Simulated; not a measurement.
# LiZr2N2: a trial structure relaxed, part 2 of 3

Aim: relax a trial structure of LiZr2N2 and see where it ends, then test the end with a random kick.

DFT PBE, scalar-relativistic, plane waves, PAW. The steps go on from the part before.

## (4) Spin check on a coarse mesh

Input file input.yaml:

```yaml
crystal:
  lattice:
    - [-1.9827990269, 1.9827990269, 5.1288592899]
    - [1.9827990269, -1.9827990269, 5.1288592899]
    - [1.9827990269, 1.9827990269, -5.1288592899]
  atoms:
    - { symbol: Li, position: [0.0, 0.0, 0.0] }
    - { symbol: Zr, position: [0.3304601293, 0.3304601293, 0.0], spin: 1.0 }
    - { symbol: Zr, position: [0.6695398707, 0.6695398707, 0.0], spin: 1.0 }
    - { symbol: "N", position: [0.75, 0.25, 0.5] }
    - { symbol: "N", position: [0.25, 0.75, 0.5] }
basis:
  ecutwfc: 420
kpoints:
  mp_grid: { grid: [6, 6, 6] }
hamiltonian:
  xc: pbe
scf:
  occupations: { method: gaussian, width: 0.1 }
  lower_state_search: "off"
output:
  forces: true
  stress: true
  eigenvalues: true
  populations: true
magnetization:
  spin_polarized: true
```

On the command line:

```
$ dft run input.yaml --threads 1 --pin off --max-ram 2560MiB --backend cpu --events-out ev --progress --plain --runs-dir out
```

What it wrote (excerpt; [...] marks lines left out):

```text
[...]
SCF converged after 16 iterations
Magnetization: 0.0000 μB (18.5000 up, 18.5000 down)
Absolute magnetization: 0.0000 μB (∫|ρ↑−ρ↓|, with the PAW one-centre terms)
Spin contamination: 0.0000 ħ² per cell (⟨S²⟩ above its minimum at these occupations)
[...]
        0.000000       0.220749       0.000000
       -0.000000       0.000000       0.266604
  P = ⅓ Tr σ = 0.2360 GPa (2.360 kbar)
--- Band table (eV; the first three rows and the last of 60) ---
[... band rows left out ...]
[...]
--- Löwdin populations: 5 sites ---
  site symbol       q [e]    m [muB]
     0     Li      2.6728     0.0000
     1     Zr     11.3081     0.0000
     2     Zr     11.3081     0.0000
     3      N      5.7167     0.0000
     4      N      5.7167     0.0000
  spilling = 0.007501 (of n_electrons = 37.000000)
```

Wall time 16 s (1 thread of Arm Neoverse V1, shared host); peak memory 0.4 GiB.

Site by site:

```csv
atom,Löwdin electrons
Li1,2.67
Zr2,11.31
Zr3,11.31
N4,5.72
N5,5.72
```

The Löwdin counts miss 0.28 of the 37 electrons, which the atomic orbitals do not span, so they are no charges.

The same cell is solved with trial moments on Zr. The largest site moment that stays is 0.00 μB and the cell's total 0.00 μB. The workflow keeps spin only above 0.25 μB on a site, so the next run goes without spin.

## (5) Full relaxation

The end of the coarse run is made exact in the group found at a tolerance of 0.06 Å and reduced to its primitive cell.

Input file input.yaml:

```yaml
crystal:
  lattice:
    - [-1.9827990269, 1.9827990269, 5.1288592899]
    - [1.9827990269, -1.9827990269, 5.1288592899]
    - [1.9827990269, 1.9827990269, -5.1288592899]
  atoms:
    - { symbol: Li, position: [0.0, 0.0, 0.0] }
    - { symbol: Zr, position: [0.3304601293, 0.3304601293, 0.0] }
    - { symbol: Zr, position: [0.6695398707, 0.6695398707, 0.0] }
    - { symbol: "N", position: [0.75, 0.25, 0.5] }
    - { symbol: "N", position: [0.25, 0.75, 0.5] }
basis:
  ecutwfc: 420
kpoints:
  mp_grid: { grid: [14, 14, 14] }
hamiltonian:
  xc: pbe
scf:
  occupations: { method: gaussian, width: 0.1 }
output:
  forces: true
  stress: true
  eigenvalues: true
relax:
  adjacent_minimum: "off"
  f_tol: 0.01
  max_steps: 80
  cell: { stress_tol: 0.05 }
```

On the command line:

```
$ dft run input.yaml --threads 1 --pin off --max-ram 2560MiB --backend cpu --events-out ev --progress --plain --runs-dir out
```

What it wrote:

```text
Warning: RAYON_NUM_THREADS=1 ignored (pool sized by the plan → 1); use --threads N
basis.fft_grid_basis auto: the FFT boxes are laid along the combinations [[1, 0, 1], [0, 1, 1], [0, 0, 1]] of the cell's own vectors, 3.966, 3.966 and 5.845 Å long. The dense box has 27×27×40 points. Along the cell's own vectors, as sized, it would have 40×40×40, 2.19 times as many. Of the 16 symmetry operations that the crystal satisfies within crystal.symmetry.tolerance (time reversal apart; of a slab, those that keep its plane) the dense box along the cell's own vectors carries 16, and the one as laid loses 12 of those. basis.fft_grid_basis: typed keeps the cell's own vectors: state it where this run's energies or levels are differenced outside the engine with another run's, or held beside a run that keeps those vectors.
Engine: dft, aarch64-unknown-linux-gnu
Pseudopotentials: kind: paw
Pseudopotential: Li, paw, valence charge 3, recommended cutoff 420 eV (normal), Li.paw
Pseudopotential: Zr, paw, valence charge 12, recommended cutoff 420 eV (normal), Zr.paw
Pseudopotential: N, paw, valence charge 5, recommended cutoff 420 eV (normal), N.paw
Functional definition: PBE
  parameter kappa = 0.804
  parameter beta = 0.06672455060314922
  exchange = pbe_x(kappa = kappa, mu = beta*pi^2/3)
  correlation = pbe_c(beta = beta)
Crystal: 5 atoms, lattice volume = 80.656 Å³
Basis set: ecut = 420 eV, 1589 PW (Γ), FFT grids on a1+a3, a2+a3, a3, exchange–correlation on 54×54×80 points (8 copies of the dense FFT grid, shifted against one another)
Bands: 24, of which v1, the nominal top of the filled ones, is band 19 counted from 1 (18 counted from 0)
Symmetry: 16 space group operations
Space group: I4/mmm (ITA 139), of the structure as read, at distance tolerance 4.3e-5 Å
k-points: 244 of 2744
Non-local potential: Li, projectors of the file, l = 0: 3, l = 1: 2, l = 2: 1
Non-local potential: Zr, projectors of the file, l = 0: 3, l = 1: 2, l = 2: 2, l = 3: 2
Non-local potential: N, projectors of the file, l = 0: 2, l = 1: 2, l = 2: 1
PAW form: soft (Blöchl's): semilocal exchange-correlation on the pseudo side does not see the compensation charge
PAW one-centre angular grid: Li, 110 points (default); XC on 64 Gauss nodes
PAW one-centre angular grid: Zr, 590 points (default); XC on 64 Gauss nodes
PAW one-centre angular grid: N, 110 points (default); XC on 64 Gauss nodes
Initial density: superposition of atomic densities (neutral atoms: chi_scale 0, normalization atom), corrected by the library's trained network
Initial wavefunctions: pseudopotential atomic-orbital guess
Functional: x = pbe(κ = 0.804, μ = 0.2195149727645171), c = pbe(β = 0.06672455060314922)
SCF iter   1: F=—  HF=-9345.515373 eV  |F-HF|=—  |Δ(HF+E_count)|=         —  Δρ=4.83e-3  dr2=2.48e-2  ethr=1.77e-3  ⟨swp⟩=4.7  Hψ=24616  notcnv=0
preconditioner: auto → Kerker (q_TF=auto, 2.396 Å⁻¹)  [metal: Δε(μ)=0.008 eV  Ē_g=7.854 eV  σ=0.100 eV  W_gap=0.04  n_scr=14 (ndim 8)  ℏωp=18.0 eV  f_vac=0.000  D(μ)=1.36/eV (n_scr^D=10)]
SCF iter   2: F=—  HF=-9345.512596 eV  |F-HF|=—  |Δ(HF+E_count)|=   2.78e-3  Δρ=2.30e-3  dr2=6.04e-3  ethr=6.72e-5  ⟨swp⟩=1.4  Hψ=9238  notcnv=0
SCF iter   3: F=—  HF=-9345.512185 eV  |F-HF|=—  |Δ(HF+E_count)|=   4.11e-4  Δρ=1.14e-3  dr2=2.66e-3  ethr=1.63e-5  ⟨swp⟩=2.1  Hψ=7563  notcnv=0
SCF iter   4: F=—  HF=-9345.511670 eV  |F-HF|=—  |Δ(HF+E_count)|=   5.15e-4  Δρ=3.39e-4  dr2=1.50e-4  ethr=7.20e-6  ⟨swp⟩=2.1  Hψ=7430  notcnv=0
SCF iter   5: F=—  HF=-9345.511643 eV  |F-HF|=—  |Δ(HF+E_count)|=   2.70e-5  Δρ=6.73e-5  dr2=5.29e-6  ethr=4.05e-7  ⟨swp⟩=2.6  Hψ=8424  notcnv=0
SCF iter   6: F=—  HF=-9345.511556 eV  |F-HF|=—  |Δ(HF+E_count)|=   8.72e-5  Δρ=1.89e-5  dr2=4.22e-7  ethr=1.43e-8  ⟨swp⟩=2.1  Hψ=8332  notcnv=0
SCF iter   7: F=-9345.511556 eV  HF=-9345.511556 eV  |F-HF|=1.98e-9  |Δ(HF+E_count)|=   2.01e-8  Δρ=4.03e-6  dr2=1.55e-8  ethr=2.70e-10  ⟨swp⟩=7.7  Hψ=24573  notcnv=0
SCF 1 converged in 7 iterations: F = -9345.511556 eV  dr2 = 1.55e-8
relax step   1: F+E_penalty+E_count = -9345.51155623 eV  Δ(F+E_penalty+E_count) = +0.000e0 eV  max|allowed force component| = 1.311e-1 eV/Å  Δτ_max = 0.0000 Å  P = +0.189 GPa  Ω = 80.656 Å³  (7 SCF iters, dr2 threshold 1.00e-7 eV, accepted)
Crystal: 5 atoms, lattice volume = 80.554 Å³
Basis set: ecut = 420 eV, 1597 PW (Γ), FFT grids on a1+a3, a2+a3, a3, exchange–correlation on 54×54×80 points (8 copies of the dense FFT grid, shifted against one another)
Initial density: handed on by an earlier stage of this run
Initial wavefunctions: those handed on with the density
iter 1 solved again at ethr=1.02e-5 eV; its pass at ethr=3.10e-3 eV (dr2=3.76e-3 eV) is discarded
SCF iter   1: F=—  HF=-9345.514156 eV  |F-HF|=—  |Δ(HF+E_count)|=         —  Δρ=2.05e-3  dr2=3.74e-3  ethr=1.02e-5  ⟨swp⟩=1.1  Hψ=31014  notcnv=0
preconditioner: auto → Kerker (q_TF=auto, 2.396 Å⁻¹)  [metal: Δε(μ)=0.003 eV  Ē_g=7.863 eV  σ=0.100 eV  W_gap=0.01  n_scr=14 (ndim 8)  ℏωp=18.0 eV  f_vac=0.000  D(μ)=1.32/eV (n_scr^D=10)]
SCF iter   2: F=—  HF=-9345.513698 eV  |F-HF|=—  |Δ(HF+E_count)|=   4.58e-4  Δρ=1.15e-3  dr2=1.58e-3  ethr=1.01e-5  ⟨swp⟩=1.0  Hψ=5856  notcnv=0
SCF iter   3: F=—  HF=-9345.513345 eV  |F-HF|=—  |Δ(HF+E_count)|=   3.53e-4  Δρ=4.09e-4  dr2=3.25e-4  ethr=4.27e-6  ⟨swp⟩=2.3  Hψ=8078  notcnv=0
SCF iter   4: F=—  HF=-9345.513201 eV  |F-HF|=—  |Δ(HF+E_count)|=   1.43e-4  Δρ=2.08e-4  dr2=5.07e-5  ethr=8.78e-7  ⟨swp⟩=2.0  Hψ=7599  notcnv=0
SCF iter   5: F=—  HF=-9345.513186 eV  |F-HF|=—  |Δ(HF+E_count)|=   1.51e-5  Δρ=4.25e-5  dr2=9.93e-7  ethr=1.37e-7  ⟨swp⟩=2.2  Hψ=7789  notcnv=0
SCF iter   6: F=-9345.513186 eV  HF=-9345.513186 eV  |F-HF|=5.91e-10  |Δ(HF+E_count)|=   2.02e-7  Δρ=7.76e-6  dr2=5.63e-8  ethr=1.35e-9  ⟨swp⟩=5.2  Hψ=26116  notcnv=0
SCF 2 converged in 6 iterations: F = -9345.513186 eV  dr2 = 5.63e-8
relax step   2: F+E_penalty+E_count = -9345.51318626 eV  Δ(F+E_penalty+E_count) = -1.630e-3 eV  max|allowed force component| = 1.448e-1 eV/Å  Δτ_max = 0.0164 Å  P = -0.083 GPa  Ω = 80.554 Å³  energy of the carried Pulay correction = +1.472e-4 eV  (6 SCF iters, dr2 threshold 5.00e-7 eV, accepted)
Crystal: 5 atoms, lattice volume = 81.158 Å³
iter 1 solved again at ethr=1.47e-6 eV; its pass at ethr=3.10e-3 eV (dr2=5.44e-4 eV) is discarded
SCF iter   1: F=—  HF=-9345.513211 eV  |F-HF|=—  |Δ(HF+E_count)|=         —  Δρ=9.62e-4  dr2=6.26e-4  ethr=1.47e-6  ⟨swp⟩=2.1  Hψ=31361  notcnv=0
preconditioner: auto → Kerker (q_TF=auto, 2.394 Å⁻¹)  [metal: Δε(μ)=0.011 eV  Ē_g=7.879 eV  σ=0.100 eV  W_gap=0.06  n_scr=14 (ndim 8)  ℏωp=18.0 eV  f_vac=0.000  D(μ)=1.35/eV (n_scr^D=10)]
SCF iter   2: F=—  HF=-9345.513147 eV  |F-HF|=—  |Δ(HF+E_count)|=   6.46e-5  Δρ=4.95e-4  dr2=1.70e-4  ethr=1.47e-6  ⟨swp⟩=2.2  Hψ=7319  notcnv=0
SCF iter   3: F=—  HF=-9345.513052 eV  |F-HF|=—  |Δ(HF+E_count)|=   9.50e-5  Δρ=2.16e-4  dr2=5.66e-5  ethr=4.61e-7  ⟨swp⟩=2.4  Hψ=7904  notcnv=0
SCF iter   4: F=—  HF=-9345.513042 eV  |F-HF|=—  |Δ(HF+E_count)|=   9.81e-6  Δρ=6.13e-5  dr2=3.31e-6  ethr=1.53e-7  ⟨swp⟩=2.0  Hψ=7760  notcnv=0
SCF iter   5: F=-9345.513041 eV  HF=-9345.513041 eV  |F-HF|=5.25e-9  |Δ(HF+E_count)|=   7.94e-7  Δρ=1.27e-5  dr2=1.71e-7  ethr=1.35e-9  ⟨swp⟩=3.0  Hψ=21151  notcnv=0
SCF 3 converged in 5 iterations: F = -9345.513041 eV  dr2 = 1.71e-7
relax step   3: F+E_penalty+E_count = -9345.51304126 eV  Δ(F+E_penalty+E_count) = +1.450e-4 eV  max|allowed force component| = 1.675e-2 eV/Å  Δτ_max = 0.0104 Å  P = -0.272 GPa  Ω = 81.158 Å³  energy of the carried Pulay correction = -7.215e-4 eV  (5 SCF iters, dr2 threshold 5.00e-7 eV, accepted)
Crystal: 5 atoms, lattice volume = 80.849 Å³
iter 1 solved again at ethr=3.38e-7 eV; its pass at ethr=3.10e-3 eV (dr2=1.25e-4 eV) is discarded
SCF iter   1: F=—  HF=-9345.514038 eV  |F-HF|=—  |Δ(HF+E_count)|=         —  Δρ=3.58e-4  dr2=1.29e-4  ethr=3.38e-7  ⟨swp⟩=2.2  Hψ=31211  notcnv=0
preconditioner: auto → Kerker (q_TF=auto, 2.395 Å⁻¹)  [metal: Δε(μ)=0.011 eV  Ē_g=7.880 eV  σ=0.100 eV  W_gap=0.06  n_scr=14 (ndim 8)  ℏωp=18.0 eV  f_vac=0.000  D(μ)=1.35/eV (n_scr^D=10)]
SCF iter   2: F=—  HF=-9345.513946 eV  |F-HF|=—  |Δ(HF+E_count)|=   9.26e-5  Δρ=2.10e-4  dr2=5.49e-5  ethr=3.38e-7  ⟨swp⟩=1.2  Hψ=5902  notcnv=0
SCF iter   3: F=—  HF=-9345.513937 eV  |F-HF|=—  |Δ(HF+E_count)|=   8.46e-6  Δρ=1.07e-4  dr2=1.12e-5  ethr=1.48e-7  ⟨swp⟩=2.0  Hψ=7603  notcnv=0
SCF iter   4: F=—  HF=-9345.513935 eV  |F-HF|=—  |Δ(HF+E_count)|=   2.50e-6  Δρ=2.92e-5  dr2=1.71e-6  ethr=3.02e-8  ⟨swp⟩=2.0  Hψ=8148  notcnv=0
SCF iter   5: F=-9345.513934 eV  HF=-9345.513934 eV  |F-HF|=9.81e-8  |Δ(HF+E_count)|=   4.53e-7  Δρ=1.14e-5  dr2=1.78e-7  ethr=1.08e-9  ⟨swp⟩=2.9  Hψ=21255  notcnv=0
SCF 4 converged in 5 iterations: F = -9345.513934 eV  dr2 = 1.78e-7
relax step   4: F+E_penalty+E_count = -9345.51393427 eV  Δ(F+E_penalty+E_count) = -8.930e-4 eV  max|allowed force component| = 4.606e-3 eV/Å  Δτ_max = 0.0022 Å  P = -0.065 GPa  Ω = 80.849 Å³  energy of the carried Pulay correction = -2.781e-4 eV  (5 SCF iters, dr2 threshold 4.01e-7 eV, accepted)
Crystal: 5 atoms, lattice volume = 80.825 Å³
iter 1 solved again at ethr=1.43e-8 eV; its pass at ethr=3.10e-3 eV (dr2=5.30e-6 eV) is discarded
SCF iter   1: F=—  HF=-9345.514059 eV  |F-HF|=—  |Δ(HF+E_count)|=         —  Δρ=7.70e-5  dr2=5.01e-6  ethr=1.43e-8  ⟨swp⟩=2.0  Hψ=30498  notcnv=0
preconditioner: auto → Kerker (q_TF=auto, 2.395 Å⁻¹)  [metal: Δε(μ)=0.010 eV  Ē_g=7.883 eV  σ=0.100 eV  W_gap=0.05  n_scr=14 (ndim 8)  ℏωp=18.0 eV  f_vac=0.000  D(μ)=1.35/eV (n_scr^D=10)]
SCF iter   2: F=—  HF=-9345.513979 eV  |F-HF|=—  |Δ(HF+E_count)|=   8.06e-5  Δρ=2.45e-5  dr2=4.54e-7  ethr=1.35e-8  ⟨swp⟩=2.0  Hψ=8113  notcnv=0
SCF iter   3: F=—  HF=-9345.513979 eV  |F-HF|=—  |Δ(HF+E_count)|=   3.10e-8  Δρ=1.45e-5  dr2=1.86e-7  ethr=1.23e-9  ⟨swp⟩=1.4  Hψ=6094  notcnv=0
SCF iter   4: F=—  HF=-9345.513979 eV  |F-HF|=—  |Δ(HF+E_count)|=   6.99e-9  Δρ=7.05e-6  dr2=5.00e-8  ethr=5.03e-10  ⟨swp⟩=1.0  Hψ=5856  notcnv=0
SCF iter   5: F=-9345.513979 eV  HF=-9345.513979 eV  |F-HF|=1.06e-9  |Δ(HF+E_count)|=   5.01e-9  Δρ=1.49e-6  dr2=3.44e-9  ethr=4.79e-11  ⟨swp⟩=4.0  Hψ=18212  notcnv=0
SCF 5 converged in 5 iterations: F = -9345.513979 eV  dr2 = 3.44e-9
relax step   5: F+E_penalty+E_count = -9345.51397875 eV  Δ(F+E_penalty+E_count) = -4.449e-5 eV  max|allowed force component| = 2.524e-4 eV/Å  Δτ_max = 0.0001 Å  P = -0.013 GPa  Ω = 80.825 Å³  energy of the carried Pulay correction = -2.426e-4 eV  (5 SCF iters, dr2 threshold 1.77e-8 eV, accepted)
Initial wavefunctions: pseudopotential atomic-orbital guess (no wavefunctions were taken with the density)
iter 1 solved again at ethr=1.64e-8 eV; its pass at ethr=3.10e-3 eV (dr2=6.08e-6 eV) is discarded
SCF iter   1: F=—  HF=-9345.514393 eV  |F-HF|=—  |Δ(HF+E_count)|=         —  Δρ=3.73e-5  dr2=1.15e-7  ethr=1.64e-8  ⟨swp⟩=3.2  Hψ=42286  notcnv=0
preconditioner: auto → Kerker (q_TF=auto, 2.395 Å⁻¹)  [metal: Δε(μ)=0.010 eV  Ē_g=7.883 eV  σ=0.100 eV  W_gap=0.06  n_scr=14 (ndim 8)  ℏωp=18.0 eV  f_vac=0.000  D(μ)=1.35/eV (n_scr^D=10)]
SCF iter   2: F=—  HF=-9345.514315 eV  |F-HF|=—  |Δ(HF+E_count)|=   7.82e-5  Δρ=1.95e-5  dr2=3.49e-8  ethr=3.11e-10  ⟨swp⟩=2.0  Hψ=10386  notcnv=0
SCF iter   3: F=—  HF=-9345.514315 eV  |F-HF|=—  |Δ(HF+E_count)|=   4.42e-7  Δρ=7.22e-6  dr2=4.83e-9  ethr=9.44e-11  ⟨swp⟩=2.0  Hψ=8116  notcnv=0
SCF iter   4: F=—  HF=-9345.514315 eV  |F-HF|=—  |Δ(HF+E_count)|=   6.39e-8  Δρ=5.65e-7  dr2=2.98e-10  ethr=1.31e-11  ⟨swp⟩=2.0  Hψ=8172  notcnv=0
SCF iter   5: F=—  HF=-9345.514315 eV  |F-HF|=—  |Δ(HF+E_count)|=  1.00e-10  Δρ=1.72e-7  dr2=5.37e-11  ethr=1.00e-12  ⟨swp⟩=4.1  Hψ=20576  notcnv=0
SCF iter   6: F=-9345.514315 eV  HF=-9345.514315 eV  |F-HF|=3.64e-12  |Δ(HF+E_count)|=    0.00e0  Δρ=8.22e-8  dr2=6.53e-12  ethr=1.00e-12  ⟨swp⟩=3.0  Hψ=15890  notcnv=0
SCF 6 converged in 6 iterations: F = -9345.514315 eV  dr2 = 6.53e-12
relax step   6: F+E_penalty+E_count = -9345.51431538 eV  Δ(F+E_penalty+E_count) = -3.366e-4 eV  max|allowed force component| = 2.419e-4 eV/Å  Δτ_max = 0.0000 Å  P = -0.007 GPa  Ω = 80.825 Å³  stress off target by 2.28e-2 GPa  SCF on the basis re-selected at this cell (its energy is not comparable with the rows above)  (6 SCF iters)
basis re-selected at this cell: Δ(F+E_penalty+E_count) = -3.366e-4 eV, ΔP = +0.006 GPa vs the last step (what re-selecting the basis moved, of the pressure what is left beyond the Pulay correction that the steps carried, after the strain that the cell walked since its last selection, with what the two solves' SCF thresholds leave and, on support functions, any second-order correction that the steps lacked; it is no measure of the basis error at this ecutwfc). This SCF's stress stands 2.28e-2 GPa from its target on what of the cell is left free (relax.cell.stress_tol is 5.00e-2 GPa) and its largest allowed force component is 2.42e-4 eV/Å (relax.f_tol is 1.00e-2 eV/Å): within both
SCF converged after 6 iterations
Free energy (F): -9345.514315 eV
Harris-Foulkes:  -9345.514315 eV  (|F-HF|=3.64e-12)
Internal energy: -9345.507576 eV  (E = F + TS)
E sigma→0 (E₀):  -9345.510946 eV
Entropy (-TS):   -0.006739 eV (-1.348 meV/atom)
Fermi energy:    10.179082 eV
--- Per-component energies (eV) ---
  E_band       = -355.960026
  E_kinetic    = 950.680393
  E_local      = -2524.036868  (includes V_loc(G=0)·N_el)
  E_nonlocal   = 214.120805
  E_hartree    = 881.368925
  E_xc         = -455.551228
  E_vxc        = -550.113975  (∫ρ·V_xc dr)
  E_paw        = -6181.884937  (= ΣΔE_a)
  E_vpaw       = -209.348522  (= ΣTr[D̂ρ^β])
  E_aug_tail   = 0.000261  (compensation charges beyond the density's cutoff)
  E_ewald      = -2230.204926
  E_smearing   = -0.006739  (= −TS)
  E_closure    = 0.000000  (closes the sum)
  Σ components = -9345.514315   (vs F -9345.514315, Δ=0.00e0)
--- Forces (eV/Å), atoms counted from 1 ---
  atom   1  Li     0.00000000     0.00000000    -0.00000000
  atom   2  Zr     0.00000000    -0.00000000     0.00024192
  atom   3  Zr     0.00000000    -0.00000000    -0.00024192
  atom   4  N      0.00000000    -0.00000000     0.00000000
  atom   5  N      0.00000000    -0.00000000     0.00000000
  max |Σ_I F_I| component: 1.30e-17 eV/Å
--- Stress (GPa, compression-positive) ---
       -0.021601       0.000000       0.000000
        0.000000      -0.021601       0.000000
       -0.000000      -0.000000       0.022759
  P = ⅓ Tr σ = -0.0068 GPa (-0.068 kbar)
--- Band table (eV; the first three rows and the last of 244) ---
  k-point 0: bands = ["-39.2193", "-39.1154", "-36.6287", "-17.4659", "-17.4659", "-17.4346", "-17.1420", "-17.1420", "-17.0306", "-4.8323", "-4.3528", "4.4960", "5.2119", "5.2119", "5.7202", "7.4580", "7.4580", "7.6407", "10.2518", "12.7940", "12.8352", "12.8352", "13.2995", "14.3033"]
  k-point 1: bands = ["-39.2165", "-39.1173", "-36.6287", "-17.4817", "-17.4586", "-17.4500", "-17.1503", "-17.1421", "-17.0270", "-4.7678", "-4.3056", "4.5383", "5.2248", "5.2590", "5.6524", "6.9675", "7.6128", "7.9283", "10.5477", "12.4967", "12.5389", "12.9940", "13.2287", "14.0715"]
  k-point 2: bands = ["-39.2085", "-39.1227", "-36.6286", "-17.5256", "-17.4949", "-17.4362", "-17.1711", "-17.1423", "-17.0193", "-4.5845", "-4.1732", "4.6271", "5.2965", "5.3973", "5.5335", "6.2813", "7.9629", "8.2063", "11.1470", "11.8478", "12.0904", "12.8557", "13.0751", "13.9308"]
  k-point 243: bands = ["-39.2116", "-39.1233", "-36.6287", "-17.4755", "-17.4755", "-17.3316", "-17.1394", "-17.1317", "-17.1317", "-4.7988", "-4.3592", "4.2438", "5.1642", "5.1642", "5.8455", "7.6188", "7.6188", "8.4488", "10.3304", "11.8774", "12.6087", "12.6087", "13.1188", "13.8999"]
--- Relaxed structure (5 steps of the walk, 5 accepted, 1 SCFs on fresh bases) ---
  F+E_penalty+E_count = -9345.51431538 eV   max|allowed force component| = 2.419e-4 eV/Å   (the final SCF, on the basis selected at the relaxed cell)
  cell:  # Å, volume = 80.8246 Å³
    - [-1.9766311501008855, 1.9766311501008855, 5.171686846782597]
    - [1.9766311501008855, -1.9766311501008855, 5.171686846782597]
    - [1.9766311501008855, 1.9766311501008855, -5.171686846782597]
  atoms:
    - { symbol: Li, position: [4.2278491617836656e-20, 4.2278491617836716e-20, 6.08212505672378e-35] }
    - { symbol: Zr, position: [0.33127014158537377, 0.33127014158537377, -7.600574202579425e-36] }
    - { symbol: Zr, position: [0.6687298584146262, 0.6687298584146262, -9.188839770092251e-37] }
    - { symbol: N, position: [0.7500000000000001, 0.25000000000000006, 0.5000000000000001] }
    - { symbol: N, position: [0.25000000000000006, 0.7500000000000001, 0.5000000000000001] }
```

Run time: 3 min. Hardware: 1 thread of Arm Neoverse V1, shared host; peak memory 0.64 GiB.

Relaxation path:

| step | energy from step 1 (eV/cell) | largest force component (eV/Å) | pressure (GPa) | volume (Å³) |
| --- | --- | --- | --- | --- |
| 1 | 0.0000 | 0.1311 | 0.19 | 80.66 |
| 2 | -0.0016 | 0.1448 | -0.08 | 80.55 |
| 3 | -0.0015 | 0.0167 | -0.27 | 81.16 |
| 4 | -0.0024 | 0.0046 | -0.07 | 80.85 |
| 5 | -0.0024 | 0.0003 | -0.01 | 80.82 |
| 6 | -0.0028 | 0.0002 | -0.01 | 80.82 |

Step 1 is the start. Step 6 repeats the geometry before it on a plane-wave basis chosen anew for that cell, so its energy need not be comparable with the rows above.

Lengths and angles in the start's conventional setting:

|  | before | after | change |
| --- | --- | --- | --- |
| a (Å) | 3.966 | 3.953 | -0.3 % |
| b (Å) | 3.966 | 3.953 | -0.3 % |
| c (Å) | 10.258 | 10.343 | +0.8 % |
| volume (Å³/atom) | 16.13 | 16.16 | +0.2 % |
| shortest distance (Å) | 2.148 | 2.148 | 0.0 % |
| space group (0.01 Å) | I4/mmm | I4/mmm | same |

The run keeps the 16 symmetry operations of the start, so it could not have lowered the symmetry.

[end of part 2 of 3]
